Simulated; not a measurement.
**AsH₂Se (quartet): correlated methods under varied settings at distance As1–Se2 = 5.783 Å**

What do other methods and options give for AsH₂Se (quartet) at this geometry, and how long do they take?

Program: an electronic-structure code, Gaussian basis. Level of theory: the settings change from run to run. These are calculated values, not measurements.

30 further runs of the same task are left out: 27 that didn't finish, 3 set aside as unsound or not needed.

## (1) What is computed

The geometry derives from a PBE0/def2-TZVP stationary point (not a proven minimum). One bond is set to the value named and the two fragments are kept rigid. No spin-orbit coupling is included. The filled d shell of As, Se may be among the frozen orbitals whatever the setting's name suggests; the logs give the count.

4 atoms, charge 0, spin multiplicity 4.

Atoms are counted from 1 here; the program's logs count them from 0.

Bond lengths: As1–H3 1.517 Å, As1–H4 1.551 Å. Angles: H3–As1–H4 94.7°.

## (2) MP2 on ROHF/cc-pVDZ

in.yaml reads:

```yaml
crystal:
  periodic: [false, false, false]
  atoms:
    - {symbol: As, position_ang: [0.000125, -0.340937, 1.039309]}
    - {symbol: Se, position_ang: [0.000072, -0.273218, -4.743295]}
    - {symbol: H, position_ang: [0.000058, 1.173156, 1.129363]}
    - {symbol: H, position_ang: [-0.000256, -0.559002, 2.574623]}
basis:
  gaussian: {orbitals: cc-pVDZ}
magnetization: {spin_polarized: false, initial_magnetization: 3}
correlation: {method: mp2, electrons: outside_noble_gas}
```

Run with:

```bash
$ dft run in.yaml --threads 1 --pin off --events-out ev --progress --plain --max-ram 2393MiB
```

Standard output:

```text
Functional definition: HF
  name "HF"
  cite "Fock, Z. Phys. 61, 126 (1930) doi:10.1007/BF01340294"
  parent pbe
  exchange = exact_x
  correlation = 0
742 factors; integrals over basis functions are off by at most 1.2e-3 eV
mean field evaluation 1: about -126127.1138 eV, gradient 7.7e0 eV
mean field evaluation 2: about -126127.1141 eV, gradient 7.7e0 eV
mean field evaluation 4: about -126127.4914 eV, gradient 6.3e-1 eV
mean field evaluation 8: about -126127.4941 eV, gradient 2.8e-4 eV
mean field evaluation 16: about -126127.4943 eV, gradient 7.8e-3 eV
mean field evaluation 32: about -126127.4963 eV, gradient 2.9e-6 eV
mean field evaluation 64: about -126127.4958 eV, gradient 6.2e-2 eV
mean field evaluation 96: about -126127.4929 eV, gradient 3.3e-2 eV
mean field -126127.49626039 eV, -4635.0999952820 hartree, gradient 2.9e-6 eV, S^2 3.750000; 9 other end points of the search recorded, 0 dependent functions left out
mean field evaluation 128: about -126127.7040 eV, gradient 8.0e-3 eV
mean field evaluation 160: about -126127.7038 eV, gradient 1.7e-2 eV
mean field evaluation 192: about -126127.7037 eV, gradient 3.5e-3 eV
28 core orbitals not correlated: weight in the atoms' cores, before any rotation towards them, 1.000 or more for the frozen orbitals, at most 0.000 for the correlated occupied ones
reference -126127.49626039 eV, -4635.0999952820 hartree; 8, 5 occupied and 28, 31 virtual orbitals, 742 factors
second order -4.71530900 eV of doubles, -0.12574358 eV of singles
Total energy: -126132.33731297 eV, -4635.2779006827 hartree
```

Wall time 16 s (1 thread of Arm Neoverse V2, shared host).

## (3) HF/cc-pVDZ

in.yaml: that of step 2 with these lines changed.

```diff
@@ -10,2 +10,4 @@
 magnetization: {spin_polarized: false, initial_magnetization: 3}
-correlation: {method: mp2, electrons: outside_noble_gas}
+hamiltonian: {xc: hf}
+scf: {lower_state_search: off}
+output: {forces: true, orbitals: {seedname: orbitals}}
```

Launched as before.

Standard output, shortened:

```text
Functional definition: HF
  name "HF"
  cite "Fock, Z. Phys. 61, 126 (1930) doi:10.1007/BF01340294"
  parent pbe
[...]
742 factors; integrals over basis functions are off by at most 1.2e-3 eV
[...]
mean field -126127.49410618 eV, -4635.0999161161 hartree, gradient 1.4e-6 eV, S^2 3.750000; 0 other end points of the search recorded, 0 dependent functions left out
[...]
reference -126127.49410618 eV, -4635.0999161161 hartree; 36, 33 occupied and 28, 31 virtual orbitals, 742 factors
Total energy: -126127.49410618 eV, -4635.0999161161 hartree
Atom 0 at     0.000125    -0.340937     1.039309 Å, force    -0.000120    -0.185242     0.493040 eV/Å
Atom 1 at     0.000072    -0.273218    -4.743295 Å, force     0.000000    -0.000609     0.001427 eV/Å
Atom 2 at     0.000058     1.173156     1.129363 Å, force    -0.000028    -0.014817     0.116823 eV/Å
Atom 3 at    -0.000256    -0.559002     2.574623 Å, force     0.000148     0.200668    -0.611290 eV/Å
Dipole moment:    -0.000018     0.063628     0.068080 e Å
Checks for a lower state left out: stability, starts, cluster_reference, orbital_swaps, neighbouring_geometries, increment
```

Wall time 1.4 s (1 thread of Arm Neoverse V2, shared host).

## (4) CCSD on ROHF/6-31G*

in.yaml: that of step 3 with these lines changed.

```diff
@@ -8,6 +8,4 @@
 basis:
-  gaussian: {orbitals: cc-pVDZ}
+  gaussian: {orbitals: "6-31G*"}
 magnetization: {spin_polarized: false, initial_magnetization: 3}
-hamiltonian: {xc: hf}
-scf: {lower_state_search: off}
-output: {forces: true, orbitals: {seedname: orbitals}}
+correlation: {method: ccsd, electrons: outside_noble_gas}
```

Same command.

Standard output, shortened:

```text
Functional definition: HF
  name "HF"
  cite "Fock, Z. Phys. 61, 126 (1930) doi:10.1007/BF01340294"
  parent pbe
[...]
726 factors; integrals over basis functions are off by at most 6.6e-4 eV
[...]
mean field -126112.86535197 eV, -4634.5623193147 hartree, gradient 4.7e-9 eV, S^2 3.750000; 16 other end points of the search recorded, 0 dependent functions left out
[...]
determinant -126112.86535197 eV, -4634.5623193147 hartree, with singles and doubles -126118.33257863 eV, -4634.7632361884 hartree
determinant -126112.86299581 eV, -4634.5622327273 hartree, with singles and doubles -126118.33037760 eV, -4634.7631553023 hartree
determinant -126112.85790782 eV, -4634.5620457469 hartree, with singles and doubles -126118.32559746 eV, -4634.7629796353 hartree
determinant -126112.85789727 eV, -4634.5620453596 hartree, with singles and doubles -126118.32559490 eV, -4634.7629795413 hartree
[...]
determinant -126112.86535197 eV, -4634.5623193147 hartree, with singles and doubles -126118.33160606 eV, -4634.7632004471 hartree
determinant -126112.86299581 eV, -4634.5622327273 hartree, with singles and doubles -126118.32940354 eV, -4634.7631195060 hartree
determinant -126112.85790782 eV, -4634.5620457469 hartree, with singles and doubles -126118.32468630 eV, -4634.7629461508 hartree
determinant -126112.85789727 eV, -4634.5620453596 hartree, with singles and doubles -126118.32465886 eV, -4634.7629451423 hartree
28 core orbitals not correlated: weight in the atoms' cores, before any rotation towards them, 1.000 or more for the frozen orbitals, at most 0.000 for the correlated occupied ones
reference -126112.86535197 eV, -4634.5623193147 hartree; 8, 5 occupied and 38, 41 virtual orbitals, 726 factors
second order -4.30992146 eV of doubles, -0.13034258 eV of singles
cycle   1  -5.46625462 eV  change   -5.4e-7 eV  update   7.1e-6
Total energy: -126118.33160659 eV, -4634.7632004668 hartree
```

It took 46 s on 1 thread of Arm Neoverse V2, shared host.

From the report: correlation -5.4663 eV; T1 0.016; largest double amplitude 0.06.

## (5) BCCD on ROHF/cc-pVDZ

in.yaml: that of step 4 with these lines changed.

```diff
@@ -8,4 +8,5 @@
 basis:
-  gaussian: {orbitals: "6-31G*"}
+  gaussian: {orbitals: cc-pVDZ}
 magnetization: {spin_polarized: false, initial_magnetization: 3}
-correlation: {method: ccsd, electrons: outside_noble_gas}
+correlation: {method: bccd, electrons: outside_noble_gas, diis_vectors: 12}
+output: {forces: true}
```

Launched as before.

Standard output, shortened:

```text
Functional definition: HF
  name "HF"
  cite "Fock, Z. Phys. 61, 126 (1930) doi:10.1007/BF01340294"
  parent pbe
[...]
742 factors; integrals over basis functions are off by at most 1.2e-3 eV
[...]
mean field -126127.49626039 eV, -4635.0999952820 hartree, gradient 2.9e-6 eV, S^2 3.750000; 16 other end points of the search recorded, 0 dependent functions left out
[...]
determinant -126127.49626039 eV, -4635.0999952820 hartree, with singles and doubles -126133.39835474 eV, -4635.3168932485 hartree
determinant -126127.49410618 eV, -4635.0999161161 hartree, with singles and doubles -126133.39639740 eV, -4635.3168213177 hartree
determinant -126127.49016086 eV, -4635.0997711282 hartree, with singles and doubles -126133.39333205 eV, -4635.3167086682 hartree
determinant -126124.48612755 eV, -4634.9893749404 hartree, with singles and doubles -126130.47167627 eV, -4635.2093397984 hartree
[...]
28 core orbitals not correlated: weight in the atoms' cores, before any rotation towards them, 1.000 or more for the frozen orbitals, at most 0.000 for the correlated occupied ones
reference -126127.49626039 eV, -4635.0999952820 hartree; 8, 5 occupied and 28, 31 virtual orbitals, 742 factors
second order -4.71530900 eV of doubles, -0.12574358 eV of singles
cycle   1  -5.90413887 eV  change   -2.0e-3 eV  update   2.0e-3
[...]
cycle   5  -5.90290953 eV  change   4.3e-10 eV  update  6.6e-10
[...]
Total energy: -126133.39916992 eV, -4635.3169232060 hartree
Atom 0 at     0.000125    -0.340937     1.039309 Å, force    -0.000015    -0.474990     0.106051 eV/Å
Atom 1 at     0.000072    -0.273218    -4.743295 Å, force     0.000000     0.000046     0.005770 eV/Å
Atom 2 at     0.000058     1.173156     1.129363 Å, force    -0.000056     0.255750     0.193123 eV/Å
Atom 3 at    -0.000256    -0.559002     2.574623 Å, force     0.000071     0.219194    -0.304944 eV/Å
Dipole moment:    -0.000015     0.058501     0.054989 e Å
```

Wall time 47 s (1 thread of Arm Neoverse V2, shared host).

From the report: correlation -5.9029 eV; largest double amplitude 0.06.

## (6) NEVPT2(11,8)/cc-pVDZ

in.yaml: that of step 5 with these lines changed.

```diff
@@ -10,3 +10,2 @@
 magnetization: {spin_polarized: false, initial_magnetization: 3}
-correlation: {method: bccd, electrons: outside_noble_gas, diis_vectors: 12}
-output: {forces: true}
+correlation: {method: sc_nevpt2, electrons: outside_noble_gas, active_space: {window: {electrons: 11, orbitals: 8}}}
```

The command is unchanged.

Standard output, shortened:

```text
Functional definition: HF
  name "HF"
  cite "Fock, Z. Phys. 61, 126 (1930) doi:10.1007/BF01340294"
  parent pbe
[...]
742 factors; integrals over basis functions are off by at most 1.2e-3 eV
[...]
mean field -126127.49626039 eV, -4635.0999952820 hartree, gradient 2.9e-6 eV, S^2 3.750000; 9 other end points of the search recorded, 0 dependent functions left out
reference -126127.49626039 eV, -4635.0999952820 hartree; 36, 33 occupied and 28, 31 virtual orbitals, 742 factors
state -126127.99446925 eV, -4635.1183041196 hartree
state -126127.99446925 eV, -4635.1183041196 hartree; corrected -126132.22554040 eV, -4635.2737931166 hartree
WARN: 2 active orbitals are nearly empty or full. The corrections depend on them more than the energy does, and are more stable in an active space without them
Total energy: -126132.22554040 eV, -4635.2737931166 hartree
```

Run time: 28 s. Hardware: 1 thread of Arm Neoverse V2, shared host.

From the report: 560 determinants; active occupations 2.00, 2.00, 2.00, 1.97, 1.00, 1.00, 1.00, 0.03. The report marks this result as in doubt.

## (7) CCSD(T) on ROHF/cc-pVDZ

in.yaml: that of step 6 with these lines changed.

```diff
@@ -10,2 +10,4 @@
 magnetization: {spin_polarized: false, initial_magnetization: 3}
-correlation: {method: sc_nevpt2, electrons: outside_noble_gas, active_space: {window: {electrons: 11, orbitals: 8}}}
+correlation: {method: ccsd_t, electrons: outside_noble_gas}
+accuracy: high
+scf: {omitted_lower_state_checks: [cluster_reference]}
```

The command is unchanged.

Standard output, shortened:

```text
Functional definition: HF
  name "HF"
  cite "Fock, Z. Phys. 61, 126 (1930) doi:10.1007/BF01340294"
  parent pbe
[...]
1176 factors; integrals over basis functions are off by at most 2.6e-8 eV
[...]
mean field -126127.49631539 eV, -4635.0999973031 hartree, gradient 2.1e-8 eV, S^2 3.750000; 9 other end points of the search recorded, 0 dependent functions left out
28 core orbitals not correlated: weight in the atoms' cores, before any rotation towards them, 1.000 or more for the frozen orbitals, at most 0.000 for the correlated occupied ones
reference -126127.49631539 eV, -4635.0999973031 hartree; 8, 5 occupied and 28, 31 virtual orbitals, 1176 factors
second order -4.71533163 eV of doubles, -0.12574350 eV of singles
cycle   1  -5.64618031 eV  change   -8.0e-1 eV  update   6.1e-2
[...]
cycle  28  -5.90218777 eV  change  -9.9e-12 eV  update   1.3e-9
perturbative correction -0.09509604 eV, -0.0034947149 hartree
Total energy: -126133.49359920 eV, -4635.3203934179 hartree
Checks for a lower state left out: cluster_reference
```

It took 12 s on 1 thread of Arm Neoverse V2, shared host.

From the report: correlation -5.9973 eV; T1 0.015; largest double amplitude 0.06.

## (8) MP2 on UHF/cc-pVDZ

in.yaml reads:

```yaml
crystal:
  periodic: [false, false, false]
  atoms:
    - {symbol: As, position_ang: [0.000125, -0.340937, 1.039309]}
    - {symbol: Se, position_ang: [0.000072, -0.273218, -4.743295]}
    - {symbol: H, position_ang: [0.000058, 1.173156, 1.129363]}
    - {symbol: H, position_ang: [-0.000256, -0.559002, 2.574623]}
basis:
  gaussian: {orbitals: cc-pVDZ, point_charges: [{charge: 0.50, position_ang: [2.506, 0.905, 0.526]}]}
magnetization: {spin_polarized: true, initial_magnetization: 3}
correlation: {method: mp2, electrons: valence}
```

The command is unchanged.

Standard output, shortened:

```text
Functional definition: HF
  name "HF"
  cite "Fock, Z. Phys. 61, 126 (1930) doi:10.1007/BF01340294"
  parent pbe
[...]
742 factors; integrals over basis functions are off by at most 1.2e-3 eV
[...]
mean field -126127.76456211 eV, -4635.1098551880 hartree, gradient 5.6e-8 eV, S^2 3.768590; 10 other end points of the search recorded, 0 dependent functions left out
18 core orbitals not correlated: weight in the atoms' cores, before any rotation towards them, 1.000 or more for the frozen orbitals, at most 0.000 for the correlated occupied ones
reference -126127.76456211 eV, -4635.1098551880 hartree; 18, 15 occupied and 28, 31 virtual orbitals, 742 factors
second order -5.47223815 eV of doubles, -0.00000000 eV of singles
Total energy: -126133.23680025 eV, -4635.3109562307 hartree
```

Wall time 14 s (1 thread of Arm Neoverse V2, shared host).

From the report: ⟨S²⟩ of the determinant 3.769 (pure quartet: 3.75).

## (9) BCCD/cc-pVDZ

in.yaml: that of step 8 with these lines changed.

```diff
@@ -8,4 +8,6 @@
 basis:
-  gaussian: {orbitals: cc-pVDZ, point_charges: [{charge: 0.50, position_ang: [2.506, 0.905, 0.526]}]}
+  gaussian: {orbitals: cc-pVDZ, point_charges: [{charge: 0.50, position_ang: [4.747, -0.616, -0.870]}]}
 magnetization: {spin_polarized: true, initial_magnetization: 3}
-correlation: {method: mp2, electrons: valence}
+hamiltonian: {xc: {name: PBE}}
+correlation: {method: bccd, electrons: outside_noble_gas, diis_vectors: 4}
+output: {forces: true}
```

Same command.

Standard output, shortened:

```text
Functional definition: PBE
  name "PBE"
  cite "Perdew, Burke & Ernzerhof, Phys. Rev. Lett. 77, 3865 (1996) doi:10.1103/PhysRevLett.77.3865"
  parent pbe
[...]
742 factors; integrals over basis functions are off by at most 1.2e-3 eV
[...]
mean field -126199.88674606 eV, -4637.7602965620 hartree, gradient 3.2e-6 eV, S^2 3.754307; 8 other end points of the search recorded, 0 dependent functions left out
28 core orbitals not correlated: weight in the atoms' cores, before any rotation towards them, 0.999 or more for the frozen orbitals, at most 0.000 for the correlated occupied ones
reference -126127.06006528 eV, -4635.0839654070 hartree; 8, 5 occupied and 28, 31 virtual orbitals, 742 factors
second order -4.79298189 eV of doubles, -0.22152105 eV of singles
cycle   1  -5.74116782 eV  change   -7.3e-1 eV  update   5.7e-2
[...]
cycle  28  -5.97905463 eV  change  -2.2e-11 eV  update   1.4e-8
[...]
Total energy: -126133.03911990 eV, -4635.3036916117 hartree
Atom 0 at     0.000125    -0.340937     1.039309 Å, force     0.041299    -0.466379     0.143878 eV/Å
Atom 1 at     0.000072    -0.273218    -4.743295 Å, force     0.009495    -0.000679     0.011184 eV/Å
Atom 2 at     0.000058     1.173156     1.129363 Å, force    -0.017944     0.260086     0.186612 eV/Å
Atom 3 at    -0.000256    -0.559002     2.574623 Å, force    -0.012923     0.210792    -0.333579 eV/Å
Dipole moment:    -0.057832     0.063326     0.071800 e Å
```

Run time: 30 s. Hardware: 1 thread of Arm Neoverse V2, shared host.

From the report: ⟨S²⟩ of the determinant 3.754 (pure quartet: 3.75); correlation -5.9791 eV; largest double amplitude 0.06.

## (10) CASSCF(5,5)/STO-3G

in.yaml reads:

```yaml
crystal:
  periodic: [false, false, false]
  atoms:
    - {symbol: As, position_ang: [0.000125, -0.340937, 1.039309]}
    - {symbol: Se, position_ang: [0.000072, -0.273218, -4.743295]}
    - {symbol: H, position_ang: [0.000058, 1.173156, 1.129363]}
    - {symbol: H, position_ang: [-0.000256, -0.559002, 2.574623]}
basis:
  gaussian: {orbitals: STO-3G, point_charges: [{charge: 0.50, position_ang: [4.352, -0.744, 0.255]}]}
magnetization: {spin_polarized: false, initial_magnetization: 3}
correlation: {active_space: {window: {electrons: 5, orbitals: 5}, states: [{multiplicity: 4, weights: [1, 1]}, {multiplicity: 6, weights: [1]}], root: 0}}
output: {forces: true}
```

The command is unchanged.

Standard output, shortened:

```text
Functional definition: HF
  name "HF"
  cite "Fock, Z. Phys. 61, 126 (1930) doi:10.1007/BF01340294"
  parent pbe
[...]
410 factors; integrals over basis functions are off by at most 5.8e-8 eV
[...]
mean field -124735.19536602 eV, -4583.9338811492 hartree, gradient 2.4e-6 eV, S^2 3.750000; 8 other end points of the search recorded, 0 dependent functions left out
reference -124735.19536602 eV, -4583.9338811492 hartree; 36, 33 occupied and 2, 5 virtual orbitals, 410 factors
state -124735.33024725 eV, -4583.9388379428 hartree
state -124731.72323669 eV, -4583.8062827498 hartree
state -124726.48298829 eV, -4583.6137071729 hartree
[...]
Total energy: -124735.33024725 eV, -4583.9388379428 hartree
Atom 0 at     0.000125    -0.340937     1.039309 Å, force     0.089856     1.216600     1.372457 eV/Å
Atom 1 at     0.000072    -0.273218    -4.743295 Å, force     0.004443     0.000003     0.003029 eV/Å
Atom 2 at     0.000058     1.173156     1.129363 Å, force    -0.046700    -1.635306     0.128726 eV/Å
Atom 3 at    -0.000256    -0.559002     2.574623 Å, force    -0.037116     0.432039    -1.486009 eV/Å
Dipole moment:    -0.036910     0.136882     0.127066 e Å
```

Wall time 3.8 s (1 thread of Arm Neoverse V2, shared host).

From the report: 25 determinants; active occupations (of the averaged states) 1.33, 1.33, 1.00, 1.00, 0.34.

## (11) All runs side by side

Where basis and cores are those of an earlier UCCSDT(Q)/cc-pVDZ run (-126133.5289 eV), and the state is the same kind, the miss against it is given. † marks a result that the program doubts.

```csv
level,correlated,functions,energy (eV),from UCCSDT(Q) (meV),time
MP2 on ROHF/cc-pVDZ,outside noble gas,64,-126132.3373,1191.6,16 s
HF/cc-pVDZ,,64,-126127.4941,6034.8,1.4 s
CCSD on ROHF/6-31G*,outside noble gas,74,-126118.3316,,46 s
BCCD on ROHF/cc-pVDZ,outside noble gas,64,-126133.3992,129.7,47 s
"NEVPT2(11,8)/cc-pVDZ †",outside noble gas,64,-126132.2255,1303.4,28 s
CCSD(T) on ROHF/cc-pVDZ,outside noble gas,64,-126133.4936,35.3,12 s
MP2 on UHF/cc-pVDZ (beside a point charge),valence,64,-126133.2368,,14 s
"BCCD/cc-pVDZ (beside a point charge, on PBE orbitals)",outside noble gas,64,-126133.0391,,30 s
"CASSCF(5,5)/STO-3G (lowest root of an average, beside a point charge)",,38,-124735.3302,,3.8 s
```

## (12) Results

```
quantity                       value
    runs                           9
quickest           HF/cc-pVDZ, 1.4 s
 slowest  BCCD on ROHF/cc-pVDZ, 47 s
```

Total energies in different bases, with other cores or another treatment of relativity can't be set against each other. BCCD on ROHF/cc-pVDZ took 32 times as long as HF/cc-pVDZ; the jobs differ in more than the method. Among the correlated runs with a miss given, it spans +35 to +1303 meV. Hartree-Fock, CASSCF and CASCI lack dynamic correlation by design.
